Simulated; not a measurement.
# CO2: field gradients as cell or settings change

More tests of how the quadrupolar parameters of CO2 respond to changes of cell, atoms or settings. The cell is a structure deposited in the COD. Its positions were relaxed in an earlier run. Planned: a check of chi_scale; equal xy, yz and zx shear strains of +1 %; atom 10 (O) moved by 0.15 Å; all 8 O of one site replaced by S, ions relaxed.

Method: DFT, PBE, plane-wave PAW, default files, scalar-relativistic, frozen cores, as far as a step names no other.

### Step 1. Starting point

Symmetry: Pa-3, No. 205, cubic system. The conventional cell has a = 5.620 Å, b = 5.620 Å, c = 5.620 Å, α = 90.00°, β = 90.00°, γ = 90.00°. C (site symmetry -3) has 2 O at 1.17 Å as nearest neighbours. O (site symmetry 3) has 1 C at 1.17 Å as nearest neighbours.

As a file:

```
C O
1.0
     5.62000    0.00000    0.00000
     0.00000    5.62000    0.00000
     0.00000    0.00000    5.62000
C O
4 8
Direct
  0.00000 0.00000 0.00000
  0.50000 0.00000 0.50000
  0.50000 0.50000 0.00000
  0.00000 0.50000 0.50000
  0.12002 0.12002 0.12002
  0.37998 0.87998 0.62002
  0.62002 0.37998 0.87998
  0.87998 0.62002 0.37998
  0.87998 0.87998 0.87998
  0.62002 0.12002 0.37998
  0.37998 0.62002 0.12002
  0.12002 0.37998 0.62002
```

The earlier run gave: gap on the mesh 6.79 eV, largest force 0.019 eV/Å, pressure 1.4 GPa.

Site by site (atoms counted from 1):

| site | atoms | first shell | V_zz (10²¹ V/m²) | η | C_Q (MHz) |
| --- | --- | --- | --- | --- | --- |
| C | 1, 2, 3, 4 | 2 O at 1.17 Å, angle 180° | -2.63 | 0.00 | – |
| O | 5, 6, 7, 8, … | 1 C at 1.17 Å | 7.51 | 0.00 | -4.64 (¹⁷O) |

V_zz is the principal component of the electric field gradient with the largest magnitude, η = (V_xx − V_yy)/V_zz and C_Q = eQV_zz/h. Quadrupole moments are those of Pyykkö's year-2017 table. A dash under C_Q marks elements without a common quadrupolar isotope.

### Step 2. Settings changed: scf.initial_density.chi_scale = 0.0

The input, input.yaml:

```yaml
crystal:
  lattice:
    - [5.62, 0.0, 0.0]
    - [0.0, 5.62, 0.0]
    - [0.0, 0.0, 5.62]
  atoms:
    - { symbol: C, position: [0.0, 0.0, 0.0] }
    - { symbol: C, position: [0.5, 0.0, 0.5] }
    - { symbol: C, position: [0.5, 0.5, 0.0] }
    - { symbol: C, position: [0.0, 0.5, 0.5] }
    - { symbol: O, position: [0.1200165072, 0.1200165072, 0.1200165072] }
    - { symbol: O, position: [0.3799834928, 0.8799834928, 0.6200165072] }
    - { symbol: O, position: [0.6200165072, 0.3799834928, 0.8799834928] }
    - { symbol: O, position: [0.8799834928, 0.6200165072, 0.3799834928] }
    - { symbol: O, position: [0.8799834928, 0.8799834928, 0.8799834928] }
    - { symbol: O, position: [0.6200165072, 0.1200165072, 0.3799834928] }
    - { symbol: O, position: [0.3799834928, 0.6200165072, 0.1200165072] }
    - { symbol: O, position: [0.1200165072, 0.3799834928, 0.6200165072] }
kpoints:
  mp_grid: { grid: [4, 4, 4] }
scf:
  occupations: { method: fermi_dirac, width: 0.02 }
  initial_density: { chi_scale: 0.0 }
hamiltonian:
  xc: pbe
  pseudopotentials: { kind: paw, frozen_core: stored }
output:
  forces: true
  stress: true
  populations: true
  efg: { quadrupole_moments_barn: { O: -0.02558 } }
```

Run with:

```console
$ dft run input.yaml --threads 1 --pin off --max-ram 3072MiB --backend cpu --events-out ev --progress --plain --runs-dir out
```

The log of the run:

```text
Warning: RAYON_NUM_THREADS=1 ignored (pool sized by the plan → 1); use --threads N
Engine: dft, x86_64-unknown-linux-gnu
Pseudopotentials: kind: paw
Pseudopotential: C, paw, valence charge 4, recommended cutoff 420 eV (normal), C.paw
Pseudopotential: O, paw, valence charge 6, recommended cutoff 420 eV (normal), O.paw
Functional definition: PBE
  parameter kappa = 0.804
  parameter beta = 0.06672455060314922
  exchange = pbe_x(kappa = kappa, mu = beta*pi^2/3)
  correlation = pbe_c(beta = beta)
Crystal: 12 atoms, lattice volume = 177.504 Å³
Basis set: ecut = 420 eV, 3431 PW (Γ), exchange–correlation on 80×80×80 points (8 copies of the dense FFT grid, shifted against one another)
Bands: 44, of which v1, the nominal top of the filled ones, is band 32 counted from 1 (31 counted from 0)
Symmetry: 24 space group operations
Space group: Pa-3 (ITA 205), of the structure as read, at distance tolerance 5.6e-5 Å
k-points: 11 of 64
Non-local potential: C, projectors of the file, l = 0: 2, l = 1: 2, l = 2: 1
Non-local potential: O, projectors of the file, l = 0: 2, l = 1: 2, l = 2: 1
PAW form: soft (Blöchl's): semilocal exchange-correlation on the pseudo side does not see the compensation charge
PAW one-centre angular grid: C, 110 points (default); XC on 64 Gauss nodes
PAW one-centre angular grid: O, 110 points (default); XC on 64 Gauss nodes
Initial density: superposition of atomic densities (chi_scale 0, normalization cell)
Initial wavefunctions: pseudopotential atomic-orbital guess
Functional: x = pbe(κ = 0.804, μ = 0.2195149727645171), c = pbe(β = 0.06672455060314922)
SCF iter   1: F=—  HF=-5545.227981 eV  |F-HF|=—  |Δ(HF+E_count)|=         —  Δρ=1.20e-1  dr2=2.02e1  ethr=3.10e-3  ⟨swp⟩=7.7  Hψ=2228  notcnv=0
preconditioner: auto → Resta (q_TF=auto, 2.302 Å⁻¹)  ε∞=2.8  [insulator: Δε(μ)=8.243 eV  Ē_g=16.837 eV  σ=0.020 eV  W_gap=1.00  n_scr=32 (ndim 8)  ℏωp=22.3 eV  f_vac=0.084  D(μ)=0.00/eV (n_scr^D=0)  ε∞_Penn≈2.8]
SCF iter   2: F=—  HF=-5540.081051 eV  |F-HF|=—  |Δ(HF+E_count)|=    5.15e0  Δρ=5.06e-2  dr2=2.27e0  ethr=3.10e-3  ⟨swp⟩=3.8  Hψ=1233  notcnv=0  defer=48
SCF iter   3: F=—  HF=-5539.656396 eV  |F-HF|=—  |Δ(HF+E_count)|=   4.25e-1  Δρ=2.16e-2  dr2=4.84e-1  ethr=3.10e-3  ⟨swp⟩=2.1  Hψ=790  notcnv=0  defer=52
SCF iter   4: F=—  HF=-5539.600396 eV  |F-HF|=—  |Δ(HF+E_count)|=   5.60e-2  Δρ=9.31e-3  dr2=1.07e-1  ethr=7.57e-4  ⟨swp⟩=1.7  Hψ=572  notcnv=0  defer=58
SCF iter   5: F=—  HF=-5539.590149 eV  |F-HF|=—  |Δ(HF+E_count)|=   1.02e-2  Δρ=1.73e-3  dr2=3.55e-3  ethr=1.67e-4  ⟨swp⟩=3.1  Hψ=854  notcnv=0  defer=58
SCF iter   6: F=—  HF=-5539.591278 eV  |F-HF|=—  |Δ(HF+E_count)|=   1.13e-3  Δρ=3.93e-4  dr2=2.46e-4  ethr=5.55e-6  ⟨swp⟩=2.6  Hψ=787  notcnv=0  defer=58
SCF iter   7: F=—  HF=-5539.591234 eV  |F-HF|=—  |Δ(HF+E_count)|=   4.43e-5  Δρ=9.44e-5  dr2=1.21e-5  ethr=3.84e-7  ⟨swp⟩=2.3  Hψ=762  notcnv=0  defer=58
SCF iter   8: F=—  HF=-5539.591229 eV  |F-HF|=—  |Δ(HF+E_count)|=   4.60e-6  Δρ=9.24e-6  dr2=9.90e-8  ethr=1.56e-10  ⟨swp⟩=11.4  Hψ=2903  notcnv=0
SCF iter   9: F=-5539.591229 eV  HF=-5539.591229 eV  |F-HF|=7.41e-10  |Δ(HF+E_count)|=   1.44e-8  Δρ=1.15e-6  dr2=1.80e-9  ethr=1.55e-10  ⟨swp⟩=2.1  Hψ=1619  notcnv=0
SCF 1 converged in 9 iterations: F = -5539.591229 eV  dr2 = 1.80e-9
SCF converged after 9 iterations
Free energy (F): -5539.591229 eV
Harris-Foulkes:  -5539.591229 eV  (|F-HF|=7.41e-10)
Internal energy: -5539.591229 eV  (E = F + TS)
E sigma→0 (E₀):  -5539.591229 eV
Fermi energy:    1.268257 eV
--- Per-component energies (eV) ---
  E_band       = -595.854079
  E_kinetic    = 1741.463046
  E_local      = -4802.201900  (includes V_loc(G=0)·N_el)
  E_nonlocal   = 500.025777
  E_hartree    = 1624.096365
  E_xc         = -766.007798
  E_vxc        = -968.099105  (∫ρ·V_xc dr)
  E_paw        = -1663.578338  (= ΣΔE_a)
  E_vpaw       = -315.256016  (= ΣTr[D̂ρ^β])
  E_aug_tail   = 0.019655  (compensation charges beyond the density's cutoff)
  E_ewald      = -2173.408036
  E_smearing   = -0.000000  (= −TS)
  E_closure    = 0.000000  (closes the sum)
  Σ components = -5539.591229   (vs F -5539.591229, Δ=0.00e0)
--- Forces (eV/Å), atoms counted from 1 ---
  atom   1  C      0.00000000    -0.00000000    -0.00000000
  atom   2  C      0.00000000    -0.00000000    -0.00000000
  atom   3  C      0.00000000    -0.00000000     0.00000000
  atom   4  C      0.00000000    -0.00000000    -0.00000000
  atom   5  O      0.01095461     0.01095461     0.01095461
  atom   6  O     -0.01095461    -0.01095461     0.01095461
  atom   7  O      0.01095461    -0.01095461    -0.01095461
  atom   8  O     -0.01095461     0.01095461    -0.01095461
  atom   9  O     -0.01095461    -0.01095461    -0.01095461
  atom  10  O      0.01095461     0.01095461    -0.01095461
  atom  11  O     -0.01095461     0.01095461     0.01095461
  atom  12  O      0.01095461    -0.01095461     0.01095461
  max |Σ_I F_I| component: 5.20e-18 eV/Å
--- Stress (GPa, compression-positive) ---
        1.387835       0.000000       0.000000
        0.000000       1.387835       0.000000
        0.000000       0.000000       1.387835
  P = ⅓ Tr σ = 1.3878 GPa (13.878 kbar)
--- PAW observables at the nuclei: V_zz in 10²¹ V/m², potentials from the cell's mean, atoms counted from 1 ---
  atom   1  C  V_zz =    -2.631498   η = 0.0000   by run symmetry: allowed
            electrostatic potential = -404.528497 V   contact ρ = none
  atom   2  C  V_zz =    -2.631498   η = 0.0000   by run symmetry: allowed
            electrostatic potential = -404.528497 V   contact ρ = none
  atom   3  C  V_zz =    -2.631498   η = 0.0000   by run symmetry: allowed
            electrostatic potential = -404.528497 V   contact ρ = none
  atom   4  C  V_zz =    -2.631498   η = 0.0000   by run symmetry: allowed
            electrostatic potential = -404.528497 V   contact ρ = none
  atom   5  O  V_zz =    +7.509573   η = 0.0000   by run symmetry: allowed   C_q = -4.6448 MHz
            electrostatic potential = -613.744368 V   contact ρ = none
  atom   6  O  V_zz =    +7.509573   η = 0.0000   by run symmetry: allowed   C_q = -4.6448 MHz
            electrostatic potential = -613.744368 V   contact ρ = none
  atom   7  O  V_zz =    +7.509573   η = 0.0000   by run symmetry: allowed   C_q = -4.6448 MHz
            electrostatic potential = -613.744368 V   contact ρ = none
  atom   8  O  V_zz =    +7.509573   η = 0.0000   by run symmetry: allowed   C_q = -4.6448 MHz
            electrostatic potential = -613.744368 V   contact ρ = none
  atom   9  O  V_zz =    +7.509573   η = 0.0000   by run symmetry: allowed   C_q = -4.6448 MHz
            electrostatic potential = -613.744368 V   contact ρ = none
  atom  10  O  V_zz =    +7.509573   η = 0.0000   by run symmetry: allowed   C_q = -4.6448 MHz
            electrostatic potential = -613.744368 V   contact ρ = none
  atom  11  O  V_zz =    +7.509573   η = 0.0000   by run symmetry: allowed   C_q = -4.6448 MHz
            electrostatic potential = -613.744368 V   contact ρ = none
  atom  12  O  V_zz =    +7.509573   η = 0.0000   by run symmetry: allowed   C_q = -4.6448 MHz
            electrostatic potential = -613.744368 V   contact ρ = none
--- Band table (eV; the first three rows and the last of 11) ---
  k-point 0: bands = ["-22.6353", "-22.4262", "-22.4262", "-22.4262", "-21.5156", "-21.5156", "-21.5156", "-21.4616", "-7.3998", "-7.3998", "-7.3998", "-7.2176", "-6.8054", "-6.8054", "-6.8054", "-6.0737", "-6.0737", "-6.0114", "-5.9226", "-5.9226", "-5.9226", "-5.4761", "-5.4761", "-5.4761", "-2.8776", "-2.8776", "-2.8776", "-2.3353", "-2.3353", "-2.3353", "-2.1434", "-2.1434", "4.6482", "5.8804", "5.8804", "5.8804", "6.1388", "6.1388", "6.7127", "6.7127", "6.7127", "8.7291", "8.7291", "8.7291"]
  k-point 1: bands = ["-22.6066", "-22.4590", "-22.4261", "-22.4261", "-21.5141", "-21.5138", "-21.5078", "-21.4696", "-7.4519", "-7.4468", "-7.4355", "-7.3307", "-6.6617", "-6.6511", "-6.6132", "-6.1395", "-6.0658", "-6.0042", "-5.9683", "-5.9601", "-5.8675", "-5.6287", "-5.5583", "-5.5360", "-2.7782", "-2.7734", "-2.7645", "-2.3708", "-2.3685", "-2.2951", "-2.2423", "-2.1615", "5.0485", "5.8241", "5.9639", "5.9945", "5.9960", "6.1779", "6.5737", "6.6187", "6.6370", "7.7318", "9.0018", "9.0120"]
  k-point 2: bands = ["-22.5347", "-22.5347", "-22.4259", "-22.4259", "-21.5123", "-21.5123", "-21.4888", "-21.4888", "-7.4759", "-7.4759", "-7.4508", "-7.4508", "-6.4367", "-6.4367", "-6.3801", "-6.3801", "-6.0425", "-6.0425", "-6.0066", "-6.0066", "-5.7530", "-5.7530", "-5.6744", "-5.6744", "-2.6408", "-2.6408", "-2.4964", "-2.4964", "-2.4366", "-2.4366", "-2.2168", "-2.2168", "5.8201", "5.8201", "6.0238", "6.0238", "6.2684", "6.2684", "6.3281", "6.3281", "6.5132", "6.5132", "9.3606", "9.3606"]
  k-point 10: bands = ["-22.4780", "-22.4780", "-22.4780", "-22.4780", "-21.5036", "-21.5036", "-21.5036", "-21.5036", "-7.3510", "-7.3510", "-7.3510", "-7.3510", "-6.8471", "-6.8471", "-6.8471", "-6.8471", "-5.7086", "-5.7086", "-5.7086", "-5.7086", "-5.6631", "-5.6631", "-5.6631", "-5.6631", "-2.4651", "-2.4651", "-2.4651", "-2.4651", "-2.4536", "-2.4536", "-2.4536", "-2.4536", "5.8168", "5.8168", "5.8168", "5.8168", "6.7092", "6.7092", "6.7092", "6.7092", "7.5448", "7.5448", "7.5448", "7.5448"]
--- Löwdin populations: 12 sites ---
  site symbol       q [e]
     0      C      3.2224
     1      C      3.2224
     2      C      3.2224
     3      C      3.2224
     4      O      6.2745
     5      O      6.2745
     6      O      6.2745
     7      O      6.2745
     8      O      6.2745
     9      O      6.2745
    10      O      6.2745
    11      O      6.2745
  spilling = 0.014291 (of n_electrons = 64.000000)
```

It took 5.5 s on 1 thread of Intel Xeon Platinum 8488C (Sapphire Rapids), shared host; peak memory 0.43 GiB.

The run ends with gap on the mesh 6.79 eV, largest force 0.019 eV/Å, pressure 1.4 GPa.

Against step 1 (V_zz in 10²¹ V/m²):

```csv
site,atoms,"V_zz, PBE, rigid cores","V_zz, chi_scale 0.0","η, PBE, rigid cores","η, chi_scale 0.0"
C,"1, 2, 3, …",-2.63,-2.63,0.00,0.00
O,"5, 6, 7, …",7.51,7.51,0.00,0.00
```

The sizes of the gradients above 0.15 moved by less than 0.1 % at any site. The free energy stayed within 0.1 meV/atom.

[end of part 1 of 4]
